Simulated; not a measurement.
# C2H6AlClO: Born-Oppenheimer dynamics

Aim: follow C2H6AlClO for 30 steps with a Langevin thermostat (500 K) and see how far bonds stretch and how energy moves between motion and potential.

Computed with an electronic-structure code, Gaussian basis. Level: PBE/def2-SVP with D3(BJ) dispersion.

### 1 The geometry

The structure was relaxed beforehand with PBE0-D4 in a triple-zeta def2 set.

SMILES `C[O][Al]([CH3])[Cl]`, 11 atoms, charge 0, spin multiplicity 1.

Atoms are counted from 1 here; the program's logs count them from 0.

Bond lengths: C1–O2 1.399 Å, C1–H6 1.096 Å, C1–H7 1.095 Å, C1–H8 1.095 Å, O2–Al3 1.678 Å, Al3–C4 1.930 Å, Al3–Cl5 2.105 Å, C4–H9 1.094 Å, C4–H10 1.093 Å, C4–H11 1.092 Å. Angles: O2–C1–H6 112.4°, O2–C1–H7 109.9°, O2–C1–H8 109.9°, H6–C1–H7 108.3°, H6–C1–H8 108.3°, H7–C1–H8 108.0°, C1–O2–Al3 135.5°, O2–Al3–C4 121.3°, O2–Al3–Cl5 117.2°, C4–Al3–Cl5 121.5°, Al3–C4–H9 110.8°, Al3–C4–H10 110.8°, Al3–C4–H11 111.4°, H9–C4–H10 106.9°, H9–C4–H11 108.4°, H10–C4–H11 108.5°.

### 2 Dynamics

The input, in.yaml:

```yaml
crystal:
  periodic: [false, false, false]
  atoms:
    - {symbol: C, position_ang: [-1.772603, 1.374032, -0.108423]}
    - {symbol: O, position_ang: [-0.893072, 0.338511, 0.225557]}
    - {symbol: Al, position_ang: [0.644964, -0.128638, -0.255646]}
    - {symbol: C, position_ang: [1.504251, -1.680846, 0.502894]}
    - {symbol: Cl, position_ang: [1.594248, 1.050260, -1.718658]}
    - {symbol: H, position_ang: [-1.358554, 2.042975, -0.871588]}
    - {symbol: H, position_ang: [-2.003290, 1.969439, 0.780691]}
    - {symbol: H, position_ang: [-2.711009, 0.958599, -0.489264]}
    - {symbol: H, position_ang: [2.436154, -1.402624, 1.002928]}
    - {symbol: H, position_ang: [1.765687, -2.400891, -0.277385]}
    - {symbol: H, position_ang: [0.858622, -2.177816, 1.229494]}
basis:
  gaussian: {orbitals: def2-SVP}
hamiltonian: {xc: {name: PBE}, dispersion: d3bj}
md: {timestep: 0.5 fs, n_steps: 30, ensemble: nvt_langevin, temperature: 500, initial_velocities: maxwell_boltzmann, friction: 0.01, seed: 339}
```

The run is started by

```console
dft run in.yaml --threads 4 --pin off --events-out ev --progress --plain --max-ram 10444MiB
```

The program printed:

```text
Functional definition: PBE
  name "PBE"
  cite "Perdew, Burke & Ernzerhof, Phys. Rev. Lett. 77, 3865 (1996) doi:10.1103/PhysRevLett.77.3865"
  parent pbe
  parameter kappa = 0.804
  parameter beta = 0.06672455060314922
  exchange = pbe_x(kappa = kappa, mu = beta*pi^2/3)
  correlation = pbe_c(beta = beta)
1195 factors; their error is unknown
mean field evaluation 1: about -23304.2944 eV, gradient 7.8e1 eV
mean field evaluation 2: about -23251.5136 eV, gradient 1.6e2 eV
mean field evaluation 4: about -23318.2371 eV, gradient 1.0e1 eV
mean field evaluation 8: about -23318.4764 eV, gradient 3.4e-1 eV
mean field evaluation 16: about -23318.4214 eV, gradient 1.7e-4 eV
mean field -23318.42141127 eV, -856.9361810706 hartree, gradient 3.5e-5 eV, S^2 0.000000; 0 other end points of the search recorded, 0 dependent functions left out
the calculation of the forces begins
reference -23318.42145045 eV, -856.9361825104 hartree; 28, 28 occupied and 80, 80 virtual orbitals, 1195 factors
md step     0: t =     0.00 fs  T =   454.5 K  F+E_penalty+E_count = -23318.62778693 eV  E_kin = 0.646300 eV  (27 SCF iters)
these checks for a lower state are left out or cut short: starts, cluster_reference, orbital_swaps, neighbouring_geometries, increment
1195 factors; their error is unknown
mean field -23318.43017033 eV, -856.9365029601 hartree, gradient 2.7e-5 eV, S^2 0.000000; 0 other end points of the search recorded, 0 dependent functions left out
the calculation of the forces begins
reference -23318.43020959 eV, -856.9365044026 hartree; 28, 28 occupied and 80, 80 virtual orbitals, 1195 factors
md step     1: t =     0.50 fs  T =   493.8 K  F+E_penalty+E_count = -23318.63630718 eV  E_kin = 0.702066 eV  (30 SCF iters)
these checks for a lower state are left out or cut short: starts, cluster_reference, orbital_swaps, neighbouring_geometries, increment
1195 factors; their error is unknown
mean field evaluation 32: about -23318.4235 eV, gradient 7.2e-6 eV
mean field -23318.42351536 eV, -856.9362583943 hartree, gradient 7.2e-6 eV, S^2 0.000000; 0 other end points of the search recorded, 0 dependent functions left out
the calculation of the forces begins
reference -23318.42355467 eV, -856.9362598391 hartree; 28, 28 occupied and 80, 80 virtual orbitals, 1195 factors
md step     2: t =     1.00 fs  T =   485.6 K  F+E_penalty+E_count = -23318.62939058 eV  E_kin = 0.690388 eV  (31 SCF iters)
[... from here on, the SCF cycles and remarks between the steps are left out ...]
md step     3: t =     1.50 fs  T =   472.6 K  F+E_penalty+E_count = -23318.60974991 eV  E_kin = 0.671940 eV  (31 SCF iters)
md step     4: t =     2.00 fs  T =   460.5 K  F+E_penalty+E_count = -23318.58172463 eV  E_kin = 0.654696 eV  (31 SCF iters)
md step     5: t =     2.50 fs  T =   464.2 K  F+E_penalty+E_count = -23318.54785839 eV  E_kin = 0.660042 eV  (31 SCF iters)
md step     6: t =     3.00 fs  T =   413.8 K  F+E_penalty+E_count = -23318.51320101 eV  E_kin = 0.588305 eV  (31 SCF iters)
md step     7: t =     3.50 fs  T =   392.2 K  F+E_penalty+E_count = -23318.48566386 eV  E_kin = 0.557587 eV  (31 SCF iters)
md step     8: t =     4.00 fs  T =   389.3 K  F+E_penalty+E_count = -23318.47177891 eV  E_kin = 0.553527 eV  (31 SCF iters)
md step     9: t =     4.50 fs  T =   374.5 K  F+E_penalty+E_count = -23318.47126505 eV  E_kin = 0.532418 eV  (31 SCF iters)
md step    10: t =     5.00 fs  T =   381.4 K  F+E_penalty+E_count = -23318.48103909 eV  E_kin = 0.542296 eV  (32 SCF iters)
md step    11: t =     5.50 fs  T =   396.8 K  F+E_penalty+E_count = -23318.49517537 eV  E_kin = 0.564185 eV  (31 SCF iters)
md step    12: t =     6.00 fs  T =   388.4 K  F+E_penalty+E_count = -23318.50712604 eV  E_kin = 0.552244 eV  (32 SCF iters)
md step    13: t =     6.50 fs  T =   393.9 K  F+E_penalty+E_count = -23318.51331152 eV  E_kin = 0.560099 eV  (31 SCF iters)
md step    14: t =     7.00 fs  T =   421.4 K  F+E_penalty+E_count = -23318.51030695 eV  E_kin = 0.599211 eV  (31 SCF iters)
md step    15: t =     7.50 fs  T =   398.9 K  F+E_penalty+E_count = -23318.49886142 eV  E_kin = 0.567217 eV  (32 SCF iters)
md step    16: t =     8.00 fs  T =   360.3 K  F+E_penalty+E_count = -23318.48381718 eV  E_kin = 0.512367 eV  (32 SCF iters)
md step    17: t =     8.50 fs  T =   367.9 K  F+E_penalty+E_count = -23318.47032784 eV  E_kin = 0.523120 eV  (29 SCF iters)
md step    18: t =     9.00 fs  T =   357.4 K  F+E_penalty+E_count = -23318.46084445 eV  E_kin = 0.508222 eV  (30 SCF iters)
md step    19: t =     9.50 fs  T =   361.7 K  F+E_penalty+E_count = -23318.45971407 eV  E_kin = 0.514330 eV  (29 SCF iters)
md step    20: t =    10.00 fs  T =   384.2 K  F+E_penalty+E_count = -23318.46921942 eV  E_kin = 0.546348 eV  (30 SCF iters)
md step    21: t =    10.50 fs  T =   400.6 K  F+E_penalty+E_count = -23318.48642960 eV  E_kin = 0.569612 eV  (30 SCF iters)
md step    22: t =    11.00 fs  T =   426.9 K  F+E_penalty+E_count = -23318.50707440 eV  E_kin = 0.607025 eV  (30 SCF iters)
md step    23: t =    11.50 fs  T =   433.2 K  F+E_penalty+E_count = -23318.52139170 eV  E_kin = 0.615888 eV  (30 SCF iters)
md step    24: t =    12.00 fs  T =   426.1 K  F+E_penalty+E_count = -23318.52122873 eV  E_kin = 0.605856 eV  (30 SCF iters)
md step    25: t =    12.50 fs  T =   404.2 K  F+E_penalty+E_count = -23318.50526684 eV  E_kin = 0.574757 eV  (31 SCF iters)
md step    26: t =    13.00 fs  T =   370.3 K  F+E_penalty+E_count = -23318.47650713 eV  E_kin = 0.526580 eV  (30 SCF iters)
md step    27: t =    13.50 fs  T =   357.1 K  F+E_penalty+E_count = -23318.44107351 eV  E_kin = 0.507807 eV  (30 SCF iters)
md step    28: t =    14.00 fs  T =   321.9 K  F+E_penalty+E_count = -23318.40863471 eV  E_kin = 0.457654 eV  (30 SCF iters)
md step    29: t =    14.50 fs  T =   309.7 K  F+E_penalty+E_count = -23318.38635756 eV  E_kin = 0.440403 eV  (30 SCF iters)
these checks for a lower state are left out or cut short: starts, cluster_reference, orbital_swaps, neighbouring_geometries, increment
1195 factors; their error is unknown
mean field -23318.17021969 eV, -856.9269499501 hartree, gradient 2.5e-5 eV, S^2 0.000000; 0 other end points of the search recorded, 0 dependent functions left out
the calculation of the forces begins
reference -23318.17025891 eV, -856.9269513913 hartree; 28, 28 occupied and 80, 80 virtual orbitals, 1195 factors
1195 factors; their error is unknown
mean field evaluation 256: about -23318.2272 eV, gradient 8.5e-2 eV
mean field -23318.17021969 eV, -856.9269499501 hartree, gradient 2.5e-5 eV, S^2 0.000000; 1 other end points of the search recorded, 0 dependent functions left out
the calculation of the forces begins
reference -23318.17025891 eV, -856.9269513913 hartree; 28, 28 occupied and 80, 80 virtual orbitals, 1195 factors
md step    30: t =    15.00 fs  T =   318.9 K  F+E_penalty+E_count = -23318.37296523 eV  E_kin = 0.453489 eV  (29 SCF iters)
Total energy: -23318.37300445 eV, -856.9344021525 hartree
Atom 0 at    -1.766128     1.425870    -0.116019 Å, force     0.550932     0.252619    -1.539639 eV/Å
Atom 1 at    -0.965203     0.346854     0.309332 Å, force     1.000608    -0.399724    -0.529359 eV/Å
Atom 2 at     0.570518    -0.210500    -0.355373 Å, force     0.110788     0.472579     0.210714 eV/Å
Atom 3 at     1.502163    -1.722164     0.520078 Å, force    -0.237552    -0.387543     0.557384 eV/Å
Atom 4 at     1.645562     1.118347    -1.714994 Å, force    -0.524922    -0.480248     0.396768 eV/Å
Atom 5 at    -1.274958     2.029479    -0.987610 Å, force    -0.592068    -0.604013     1.068770 eV/Å
Atom 6 at    -1.958054     2.123378     0.712964 Å, force    -0.091158     0.209211     0.284504 eV/Å
Atom 7 at    -2.741324     1.041885    -0.506542 Å, force     0.064944     0.149570     0.135908 eV/Å
Atom 8 at     2.086839    -1.163828     1.330742 Å, force    -0.410470    -0.590782    -0.530382 eV/Å
Atom 9 at     2.244590    -2.412829    -0.028005 Å, force    -1.029655     0.886193     0.484911 eV/Å
Atom 10 at     0.668386    -2.324877     1.050317 Å, force     1.158554     0.492139    -0.539578 eV/Å
Dipole moment:    -0.134899    -0.196076     0.094995 e Å
```

Wall time 54 s (4 threads of Arm Neoverse N1, shared host).

### 3 The trajectory

Every 2 steps, with energies from the start:

| time (fs) | T (K) | potential (meV) | O2–Al3 (Å) |
| --- | --- | --- | --- |
| 0.0 | 455 | 0.0 | 1.678 |
| 1.0 | 486 | -1.6 | 1.671 |
| 2.0 | 460 | 46.1 | 1.667 |
| 3.0 | 414 | 114.6 | 1.664 |
| 4.0 | 389 | 156.0 | 1.663 |
| 5.0 | 381 | 146.7 | 1.665 |
| 6.0 | 388 | 120.7 | 1.669 |
| 7.0 | 421 | 117.5 | 1.675 |
| 8.0 | 360 | 144.0 | 1.681 |
| 9.0 | 357 | 166.9 | 1.690 |
| 10.0 | 384 | 158.6 | 1.701 |
| 11.0 | 427 | 120.7 | 1.714 |
| 12.0 | 426 | 106.6 | 1.727 |
| 13.0 | 370 | 151.3 | 1.739 |
| 14.0 | 322 | 219.2 | 1.751 |
| 15.0 | 319 | 254.8 | 1.764 |

Positions (Å) and forces (eV/Å) at 15.0 fs:

```xyz
11

C    -1.766    1.426   -0.116    0.551    0.253   -1.540
O    -0.965    0.347    0.309    1.001   -0.400   -0.529
Al    0.571   -0.210   -0.355    0.111    0.473    0.211
C     1.502   -1.722    0.520   -0.238   -0.388    0.557
Cl    1.646    1.118   -1.715   -0.525   -0.480    0.397
H    -1.275    2.029   -0.988   -0.592   -0.604    1.069
H    -1.958    2.123    0.713   -0.091    0.209    0.285
H    -2.741    1.042   -0.507    0.065    0.150    0.136
H     2.087   -1.164    1.331   -0.410   -0.591   -0.530
H     2.245   -2.413   -0.028   -1.030    0.886    0.485
H     0.668   -2.325    1.050    1.159    0.492   -0.540
```

### 4 Results

| quantity | value |
| --- | --- |
| length | 30 steps of 0.5 fs |
| temperature, first and last frame | 455, 319 K |
| temperature, second half | mean 375 K, from 310 to 433 K |
| swing of the potential | 263 meV |
| range of O2–Al3 | 1.663 to 1.764 Å |

In words: From 455 K at the start the temperature swings between 310 and 494 K: with 11 atoms it has no steady value yet; energy flows between kinetic and potential parts, and any thermostat adds or takes heat. O2–Al3 swings as far as any bond, by 0.10 Å; no bond breaks. A run of 15 fs gives no averages.
